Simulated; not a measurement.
# BeBr+ (triplet): correlated methods under varied settings at distance Br1–Be2 = 3.625 Å, part 2 of 2

Gaussian basis; the settings change from run to run. Earlier steps stand in the parts before.

## (7) CCSDTQ on ROHF/STO-3G

Input file in.yaml:

```yaml
crystal:
  periodic: [false, false, false]
  atoms:
    - {symbol: Br, position_ang: [0.000000, 0.000000, 0.000000]}
    - {symbol: Be, position_ang: [0.000000, 0.000000, 3.625000]}
basis:
  gaussian: {orbitals: STO-3G}
total_charge: 1
magnetization: {spin_polarized: false, initial_magnetization: 2}
correlation: {method: ccsdtq, electrons: outside_noble_gas}
accuracy: high
```

Started as:

```
$ dft run in.yaml --threads 1 --pin off --events-out ev --progress --plain --max-ram 2393MiB
```

What it wrote (excerpt; [...] marks lines left out):

```text
Functional definition: HF
  name "HF"
  cite "Fock, Z. Phys. 61, 126 (1930) doi:10.1007/BF01340294"
  parent pbe
[...]
271 factors; integrals over basis functions are off by at most 1.2e-8 eV
[...]
mean field -69627.14523899 eV, -2558.7503925588 hartree, gradient 2.1e-8 eV, S^2 2.000000; 11 other end points of the search recorded, 0 dependent functions left out
[...]
determinant -69627.14523899 eV, -2558.7503925588 hartree, with singles and doubles -69627.34888650 eV, -2558.7578764666 hartree
determinant -69626.68842099 eV, -2558.7336048071 hartree, with singles and doubles -69626.70466337 eV, -2558.7342017032 hartree
determinant -69625.15628102 eV, -2558.6772997015 hartree, with singles and doubles -69626.54050105 eV, -2558.7281688493 hartree
determinant -69624.98282487 eV, -2558.6709253057 hartree, with singles and doubles -69626.29453974 eV, -2558.7191299379 hartree
15 core orbitals not correlated: weight in the atoms' cores, before any rotation towards them, 1.000 or more for the frozen orbitals, at most 0.000 for the correlated occupied ones
reference -69627.14523899 eV, -2558.7503925588 hartree; 5, 3 occupied and 3, 5 virtual orbitals, 271 factors
second order -0.07362354 eV of doubles, -0.00261087 eV of singles
cycle   1  -0.08614022 eV  change   -9.8e-3 eV  update   4.9e-2
[...]
cycle  52  -0.22442090 eV  change  -8.2e-12 eV  update  7.0e-10
Total energy: -69627.36965990 eV, -2558.7586398749 hartree
```

It took 42 s on 1 thread of AMD EPYC, shared host.

From the report: correlation -0.2244 eV; T1 0.077; largest double amplitude 0.10.

## (8) CCSD on UHF/cc-pVDZ

Input file in.yaml:

```yaml
crystal:
  periodic: [false, false, false]
  atoms:
    - {symbol: Br, position_ang: [0.000000, 0.000000, 0.000000]}
    - {symbol: Be, position_ang: [0.000000, 0.000000, 3.625000]}
basis:
  gaussian: {orbitals: cc-pVDZ}
total_charge: 1
magnetization: {spin_polarized: true, initial_magnetization: 2}
correlation: {method: ccsd, electrons: outside_noble_gas}
output: {forces: true}
```

Launched as before.

What it wrote (excerpt; [...] marks lines left out):

```text
Functional definition: HF
  name "HF"
  cite "Fock, Z. Phys. 61, 126 (1930) doi:10.1007/BF01340294"
  parent pbe
[...]
445 factors; integrals over basis functions are off by at most 4.3e-4 eV
[...]
mean field -70386.44521028 eV, -2586.6541518316 hartree, gradient 8.7e-6 eV, S^2 2.006396; 11 other end points of the search recorded, 0 dependent functions left out
determinant -70386.44521028 eV, -2586.6541518316 hartree, with singles and doubles -70389.41629443 eV, -2586.7633371602 hartree
determinant -70386.05259745 eV, -2586.6397235764 hartree, with singles and doubles -70388.99718198 eV, -2586.7479350619 hartree
determinant -70383.44891754 eV, -2586.5440401043 hartree, with singles and doubles -70387.07576357 eV, -2586.6773242377 hartree
determinant -70386.44521028 eV, -2586.6541518316 hartree, with singles and doubles -70389.43032506 eV, -2586.7638527764 hartree
determinant -70386.05259745 eV, -2586.6397235764 hartree, with singles and doubles -70388.99921947 eV, -2586.7480099383 hartree
15 core orbitals not correlated: weight in the atoms' cores, before any rotation towards them, 1.000 or more for the frozen orbitals, at most 0.000 for the correlated occupied ones
reference -70386.44521028 eV, -2586.6541518316 hartree; 5, 3 occupied and 21, 23 virtual orbitals, 445 factors
second order -2.57398899 eV of doubles, -0.00000000 eV of singles
cycle   1  -2.98511480 eV  change   -1.6e-8 eV  update   1.8e-6
[...]
cycle   4  -2.98511491 eV  change    5.5e-9 eV  update   1.8e-7
[...]
Total energy: -70389.43032518 eV, -2586.7638527809 hartree
Atom 0 at     0.000000     0.000000     0.000000 Å, force    -0.000000     0.000000     0.453162 eV/Å
Atom 1 at     0.000000     0.000000     3.625000 Å, force     0.000000    -0.000000    -0.453162 eV/Å
Dipole moment:    -0.000000     0.000000     2.783118 e Å
```

Run time: 13 s. Hardware: 1 thread of AMD EPYC, shared host.

From the report: ⟨S²⟩ of the determinant 2.006 (pure triplet: 2.00); correlation -2.9851 eV; T1 0.017; largest double amplitude 0.05.

## (9) BCCD(T) on UHF/cc-pVDZ

Edit in.yaml of step 8 so:

```diff
@@ -9,3 +9,2 @@
 magnetization: {spin_polarized: true, initial_magnetization: 2}
-correlation: {method: ccsd, electrons: outside_noble_gas}
-output: {forces: true}
+correlation: {method: bccd_t, electrons: all}
```

Launched as before.

What it wrote (excerpt; [...] marks lines left out):

```text
Functional definition: HF
  name "HF"
  cite "Fock, Z. Phys. 61, 126 (1930) doi:10.1007/BF01340294"
  parent pbe
[...]
445 factors; integrals over basis functions are off by at most 4.3e-4 eV
[...]
mean field -70386.44521028 eV, -2586.6541518316 hartree, gradient 8.7e-6 eV, S^2 2.006396; 11 other end points of the search recorded, 0 dependent functions left out
determinant -70386.44521028 eV, -2586.6541518316 hartree, with singles and doubles -70389.91317083 eV, -2586.7815970310 hartree
determinant -70386.05259745 eV, -2586.6397235764 hartree, with singles and doubles -70389.49407148 eV, -2586.7661954140 hartree
determinant -70383.44891754 eV, -2586.5440401043 hartree, with singles and doubles -70387.56096082 eV, -2586.6951549078 hartree
determinant -70386.44521028 eV, -2586.6541518316 hartree, with singles and doubles -70389.92812077 eV, -2586.7821464315 hartree
determinant -70386.05259745 eV, -2586.6397235764 hartree, with singles and doubles -70389.49735507 eV, -2586.7663160837 hartree
reference -70386.44521028 eV, -2586.6541518316 hartree; 20, 18 occupied and 21, 23 virtual orbitals, 445 factors
second order -3.12797014 eV of doubles, -0.00000000 eV of singles
cycle   1  -3.48112085 eV  change    1.8e-3 eV  update   3.4e-3
[...]
cycle   6  -3.48045321 eV  change   -1.6e-5 eV  update   3.6e-5
perturbative correction -0.05470682 eV, -0.0020104386 hartree
Total energy: -70389.98037031 eV, -2586.7840665665 hartree
```

Wall time 49 s (1 thread of AMD EPYC, shared host).

From the report: ⟨S²⟩ of the determinant 2.006 (pure triplet: 2.00); correlation -3.5352 eV; largest double amplitude 0.05.

## (10) CCSD(T) on UHF/x2c-TZVPPall

Input file in.yaml:

```yaml
crystal:
  periodic: [false, false, false]
  atoms:
    - {symbol: Br, position_ang: [0.000000, 0.000000, 0.000000]}
    - {symbol: Be, position_ang: [0.000000, 0.000000, 3.625000]}
basis:
  gaussian: {orbitals: x2c-TZVPPall}
total_charge: 1
magnetization: {spin_polarized: true, initial_magnetization: 2}
correlation: {method: ccsd_t, electrons: outside_noble_gas, diis_vectors: 12}
output: {forces: true}
```

The command is unchanged.

What it wrote (excerpt; [...] marks lines left out):

```text
Functional definition: HF
  name "HF"
  cite "Fock, Z. Phys. 61, 126 (1930) doi:10.1007/BF01340294"
  parent pbe
[...]
478 factors; integrals over basis functions are off by at most 8.9e-4 eV
[...]
mean field -71259.06333659 eV, -2618.7222764919 hartree, gradient 2.6e-6 eV, S^2 2.008828; 12 other end points of the search recorded, 0 dependent functions left out
determinant -71259.06333659 eV, -2618.7222764919 hartree, with singles and doubles -71263.29575252 eV, -2618.8778149085 hartree
determinant -71258.69843453 eV, -2618.7088665886 hartree, with singles and doubles -71262.91809160 eV, -2618.8639361256 hartree
determinant -71256.12810297 eV, -2618.6144086458 hartree, with singles and doubles -71260.75410806 eV, -2618.7844111971 hartree
determinant -71256.01041337 eV, -2618.6100836326 hartree, with singles and doubles -71260.68271296 eV, -2618.7817874756 hartree
[...]
determinant -71258.69843453 eV, -2618.7088665886 hartree, with singles and doubles -71262.91016747 eV, -2618.8636449189 hartree
15 core orbitals not correlated: weight in the atoms' cores, before any rotation towards them, 1.000 or more for the frozen orbitals, at most 0.000 for the correlated occupied ones
reference -71259.06333659 eV, -2618.7222764919 hartree; 5, 3 occupied and 47, 49 virtual orbitals, 478 factors
second order -3.69678540 eV of doubles, -0.00000000 eV of singles
cycle   1  -4.23103020 eV  change    6.8e-6 eV  update   3.0e-6
[...]
cycle   5  -4.23102845 eV  change   -1.6e-7 eV  update   9.8e-8
perturbative correction -0.13268269 eV, -0.0048759991 hartree
[...]
Total energy: -71263.42704773 eV, -2618.8826399185 hartree
Relativity: scalar
Atom 0 at     0.000000     0.000000     0.000000 Å, force     0.000000    -0.000000     0.448087 eV/Å
Atom 1 at     0.000000     0.000000     3.625000 Å, force    -0.000000    -0.000000    -0.448087 eV/Å
Dipole moment:     0.000000    -0.000000     2.772142 e Å
```

Wall time 38 s (1 thread of AMD EPYC, shared host).

From the report: ⟨S²⟩ of the determinant 2.009 (pure triplet: 2.00); correlation -4.3637 eV; T1 0.013; largest double amplitude 0.04.

## (11) The runs in one table

Where basis and cores are those of an earlier UCCSDT(Q)/cc-pVDZ run (-70389.4761 eV), and the state is the same kind, the miss against it is given.

```
                                                         level         correlated  functions  energy (eV)  from UCCSDT(Q) (meV)    time
                                    CCSDT(Q)/B on UHF/def2-SVP  outside noble gas         41  -70381.4464                          22 s
                                       BCCD(T) on ROHF/cc-pVDZ  outside noble gas         41  -70389.4621                  14.1    20 s
CASCI(4,4)/cc-pVDZ (lowest root of an average, relativity set)                            41  -71057.3587                         4.6 s
                                         BCCD on ROHF/def2-SVP            valence         41  -70384.1487                          12 s
                                                     HF/STO-3G                            23  -69627.1452                        0.55 s
                                         CCSDTQ on ROHF/STO-3G  outside noble gas         23  -69627.3697                          42 s
                                           CCSD on UHF/cc-pVDZ  outside noble gas         41  -70389.4303                  45.8    13 s
                                        BCCD(T) on UHF/cc-pVDZ                all         41  -70389.9804                          49 s
                                   CCSD(T) on UHF/x2c-TZVPPall  outside noble gas         67  -71263.4270                          38 s
```

## (12) Outcome

What follows sums up all 2 parts.

```
quantity                         value
    runs                             9
quickest             HF/STO-3G, 0.55 s
 slowest  BCCD(T) on UHF/cc-pVDZ, 49 s
```

Total energies in different bases, with other cores or another treatment of relativity can't be set against each other. BCCD(T) on UHF/cc-pVDZ took 89 times as long as HF/STO-3G; the jobs differ in more than the method. Among the correlated runs with a miss given, it spans +14 to +46 meV.
